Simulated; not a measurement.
**Rb: response to strain**

Rb is deformed so: equal xy, yz and zx engineering shear strains of -2 %. What stress and forces result, by LAPW, PAW and all-electron datasets made for the crystal?

Program: an electronic-structure code. Level of theory: DFT PBEsol, scalar-relativistic. These are calculated values, not measurements.

### 1 Starting point

Symmetry: Im-3m, No. 229, cubic system. Conventional cell: a = 5.612 Å, b = 5.612 Å, c = 5.612 Å, α = 90.00°, β = 90.00°, γ = 90.00°.

As a file:

```
Rb
1.0
    -2.80600    2.80600    2.80600
     2.80600   -2.80600    2.80600
     2.80600    2.80600   -2.80600
Rb
1
Direct
  0.00000 0.00000 0.00000
```

### 2 After the deformation

Space group Im-3m before, R-3m after.

### 3 LAPW, all electrons

input.yaml

```yaml
crystal:
  lattice:
    - [-2.86212, 2.806, 2.806]
    - [2.806, -2.86212, 2.806]
    - [2.806, 2.806, -2.86212]
  atoms:
    - { symbol: Rb, position: [0.0, 0.0, 0.0] }
kpoints:
  mp_grid: { grid: [8, 8, 8] }
  band_path:
    path:
      - [0.0, 0.0, 0.0]
      - [0.0, 0.0, 0.5]
      - [-0.5, 0.5, 0.5]
      - [-0.7548769728, 0.2451230272, 0.2451230272]
      - [0.2451230272, 0.2451230272, 0.2451230272]
      - [0.0, 0.0, 0.0]
      - [-0.5, 0.0, 0.5]
    npoints: 5
scf:
  occupations: { method: fermi_dirac, width: 0.05 }
hamiltonian:
  xc: pbesol
  pseudopotentials: { kind: all_electron, lapw: { basis_error: 0.001 } }
output:
  forces: true
  stress: true
  eigenvalues: true
```

Command:

```console
> dft run input.yaml --threads 1 --pin off --max-ram 3072MiB --backend cpu --events-out ev --progress --plain --runs-dir out
```

The program printed (excerpt; [...] marks lines left out):

```text
LAPW: plane waves up to 3.784 Å⁻¹, error target 1.0e-3 eV per atom; small_component_spin mean_spin; Rb in spheres of 2.381 Å, 9 of its electrons in bands, Dirac shells []
[...]
Pseudopotentials: kind: all_electron
Pseudopotential: Rb, LAPW, valence charge 9, Koelling and Harmon's equation, gaussian nucleus
Functional definition: PBEsol
[...]
Crystal: 1 atoms, lattice volume = 88.347 Å³
Basis set: ecut = 54.5539139130925 eV, 79 PW (Γ), exchange–correlation at level 2
Bands: 9, of which v1, the nominal top of the filled ones, is band 5 counted from 1 (4 counted from 0)
Symmetry: 12 space group operations
Space group: R-3m (ITA 166), of the structure as read, at distance tolerance 4.5e-5 Å
k-points: 65 of 512
[...]
SCF iter   1: F=—  HF=-81072.272765 eV  |F-HF|=—  |Δ(HF+E_count)|=         —  Δρ=1.13e-3  dr2=2.66e-3  ethr=2.95e-5  ⟨swp⟩=4.4  Hψ=4883  notcnv=0
[...]
SCF iter   7: F=-81072.272352 eV  HF=-81072.272352 eV  |F-HF|=8.08e-9  |Δ(HF+E_count)|=   8.14e-8  Δρ=2.87e-6  dr2=1.38e-8  ethr=6.21e-9  ⟨swp⟩=2.0  Hψ=1992  notcnv=0
[...]
NSCF: frozen V_eff on 31 k-points
SCF converged after 7 iterations
Free energy (F): -81072.272352 eV
[...]
E sigma→0 (E₀):  -81072.267160 eV
Entropy (-TS):   -0.010383 eV (-10.383 meV/atom)
Fermi energy:    2.631946 eV
[...]
--- Forces (eV/Å), atoms counted from 1 ---
  atom   1  Rb    -0.00000000     0.00000000    -0.00000000
[...]
--- Stress (GPa, compression-positive) ---
       -0.053902       0.023508       0.023508
        0.023508      -0.053902       0.023508
        0.023508       0.023508      -0.053902
  P = ⅓ Tr σ = -0.0539 GPa (-0.539 kbar)
--- Band table (eV; the first three rows and the last of 65) ---
  k-point 0: bands = ["-26.2262", "-10.2694", "-10.2694", "-10.2650", "0.5984", "6.2288", "6.3551", "6.3551", "7.3046"]
[...]
```

Wall time 2.6 s (1 thread of Intel Xeon Platinum 8488C (Sapphire Rapids), shared host); peak memory 0.24 GiB.

Read from it: pressure -0.05 GPa; no gap.

### 4 Frozen-core PAW

input.yaml

```yaml
crystal:
  lattice:
    - [-2.86212, 2.806, 2.806]
    - [2.806, -2.86212, 2.806]
    - [2.806, 2.806, -2.86212]
  atoms:
    - { symbol: Rb, position: [0.0, 0.0, 0.0] }
kpoints:
  mp_grid: { grid: [8, 8, 8] }
scf:
  occupations: { method: fermi_dirac, width: 0.05 }
hamiltonian:
  xc: pbesol
  pseudopotentials: { kind: paw }
output:
  forces: true
  stress: true
  eigenvalues: true
  efg: { contact_densities: true }
```

Command:

```console
> dft run input.yaml --threads 1 --pin off --max-ram 3072MiB --backend cpu --events-out ev --progress --plain --runs-dir out
```

The program printed (excerpt; [...] marks lines left out):

```text
Rb: output.efg is read without spin–orbit coupling, which moves field gradients at and beside such atoms by some per cent and up to a factor of two; PAW files take it under magnetization.noncollinear and magnetization.spin_orbit
[...]
Pseudopotentials: kind: paw
Pseudopotential: Rb, paw, valence charge 9, recommended cutoff 420 eV (normal)
Functional definition: PBEsol
[...]
Crystal: 1 atoms, lattice volume = 88.347 Å³
Basis set: ecut = 420 eV, 1721 PW (Γ), exchange–correlation on 72×72×72 points (8 copies of the dense FFT grid, shifted against one another)
Bands: 9, of which v1, the nominal top of the filled ones, is band 5 counted from 1 (4 counted from 0)
Symmetry: 12 space group operations
Space group: R-3m (ITA 166), of the structure as read, at distance tolerance 4.5e-5 Å
k-points: 65 of 512
[...]
SCF converged after 6 iterations
Free energy (F): -3216.990803 eV
[...]
E sigma→0 (E₀):  -3216.985612 eV
Entropy (-TS):   -0.010383 eV (-10.383 meV/atom)
Fermi energy:    2.017608 eV
[...]
--- Forces (eV/Å), atoms counted from 1 ---
  atom   1  Rb     0.00000000     0.00000000     0.00000000
[...]
--- Stress (GPa, compression-positive) ---
       -0.054563       0.023566       0.023566
        0.023566      -0.054563       0.023566
        0.023566       0.023566      -0.054563
  P = ⅓ Tr σ = -0.0546 GPa (-0.546 kbar)
--- PAW observables at the nuclei: V_zz in 10²¹ V/m², potentials from the cell's mean, atoms counted from 1 ---
  atom   1  Rb V_zz =    +0.221758   η = 0.0000   by run symmetry: allowed
            electrostatic potential = -5298.816426 V   contact ρ = 361354.146614 e/Å³
--- Band table (eV; the first three rows and the last of 65) ---
  k-point 0: bands = ["-26.8406", "-10.8834", "-10.8834", "-10.8790", "-0.0159", "5.6145", "5.7407", "5.7407", "6.6905"]
[...]
```

It took 3 s on 1 thread of Intel Xeon Platinum 8488C (Sapphire Rapids), shared host; peak memory 0.42 GiB.

This run gives: pressure -0.05 GPa; no gap; Vzz Rb 0.22 (η = 0.00) (10²¹ V/m²).

### 5 Datasets made for this crystal

Changes to input.yaml since step 4:

```diff
@@ -13,3 +13,3 @@
   xc: pbesol
-  pseudopotentials: { kind: paw }
+  pseudopotentials: { kind: all_electron, datasets: crystal }
 output:
```

Command:

```console
> dft run input.yaml --threads 1 --pin off --max-ram 3072MiB --backend cpu --events-out ev --progress --plain --runs-dir out
```

The program printed (excerpt; [...] marks lines left out):

```text
[...]
Rb: output.efg is read without spin–orbit coupling, which moves field gradients at and beside such atoms by some per cent and up to a factor of two; PAW files take it under magnetization.noncollinear and magnetization.spin_orbit
[...]
Pseudopotentials: kind: all_electron
Pseudopotential: Rb, paw, valence charge 9, recommended cutoff 180 eV (normal), Koelling and Harmon's equation, gaussian nucleus
Functional definition: PBEsol
[...]
Crystal: 1 atoms, lattice volume = 88.347 Å³
Basis set: ecut = 180 eV, 489 PW (Γ), exchange–correlation on 48×48×48 points (8 copies of the dense FFT grid, shifted against one another)
Bands: 9, of which v1, the nominal top of the filled ones, is band 5 counted from 1 (4 counted from 0)
Symmetry: 12 space group operations
Space group: R-3m (ITA 166), of the structure as read, at distance tolerance 4.5e-5 Å
k-points: 65 of 512
[...]
In the spheres:  the bands' charges fall short by 1.5e-6 e at most (sound up to 1e-3)
Fermi energy:    2.631688 eV
[...]
  The terms above E_closure are by the made datasets' own strengths, without shells solved beside the bands.
--- Forces (eV/Å), atoms counted from 1 ---
  atom   1  Rb     0.00000000    -0.00000000    -0.00000000
[...]
--- Stress (GPa, compression-positive) ---
       -0.054763       0.023566       0.023566
        0.023566      -0.054763       0.023566
        0.023566       0.023566      -0.054763
  P = ⅓ Tr σ = -0.0548 GPa (-0.548 kbar)
--- PAW observables at the nuclei: V_zz in 10²¹ V/m², potentials from the cell's mean, atoms counted from 1 ---
  atom   1  Rb V_zz =    +0.219171   η = 0.0000   by run symmetry: allowed
            electrostatic potential = -5296.943663 V   contact ρ = 361423.078723 e/Å³
--- Band table (eV; the first three rows and the last of 65) ---
  k-point 0: bands = ["-26.2261", "-10.2693", "-10.2693", "-10.2649", "0.5982", "6.2284", "6.3547"]
[...]
```

Wall time 4.8 s (1 thread of Intel Xeon Platinum 8488C (Sapphire Rapids), shared host); peak memory 0.36 GiB.

In short: pressure -0.05 GPa; no gap; Vzz Rb 0.22 (η = 0.00) (10²¹ V/m²).

### 6 Stress and forces compared

Stress (GPa, compression positive):

```tsv
method	xx	yy	zz	yz	xz	xy
LAPW	-0.05	-0.05	-0.05	0.02	0.02	0.02
PAW	-0.05	-0.05	-0.05	0.02	0.02	0.02
crystal datasets	-0.05	-0.05	-0.05	0.02	0.02	0.02
```

| method | pressure (GPa) | Vzz Rb (10²¹ V/m²) | SCF cycles, all passes |
| --- | --- | --- | --- |
| LAPW | -0.05 | – | 7 |
| PAW | -0.05 | 0.22 | 6 |
| crystal datasets | -0.05 | 0.22 | 8 |

### 7 Outcome

| quantity | value |
| --- | --- |
| pressure | LAPW -0.05, PAW -0.05, crystal datasets -0.05 GPa |
| largest shear or deviatoric stress (LAPW) | 0.02 GPa |

The largest part of the stress beyond the pressure is 0.02 GPa in size. No run of the undeformed cell stands beside it, so the pressure holds what the given cell had before the change. PAW: stress within 0.01 GPa of LAPW. Crystal datasets: stress within 0.01 GPa of LAPW.
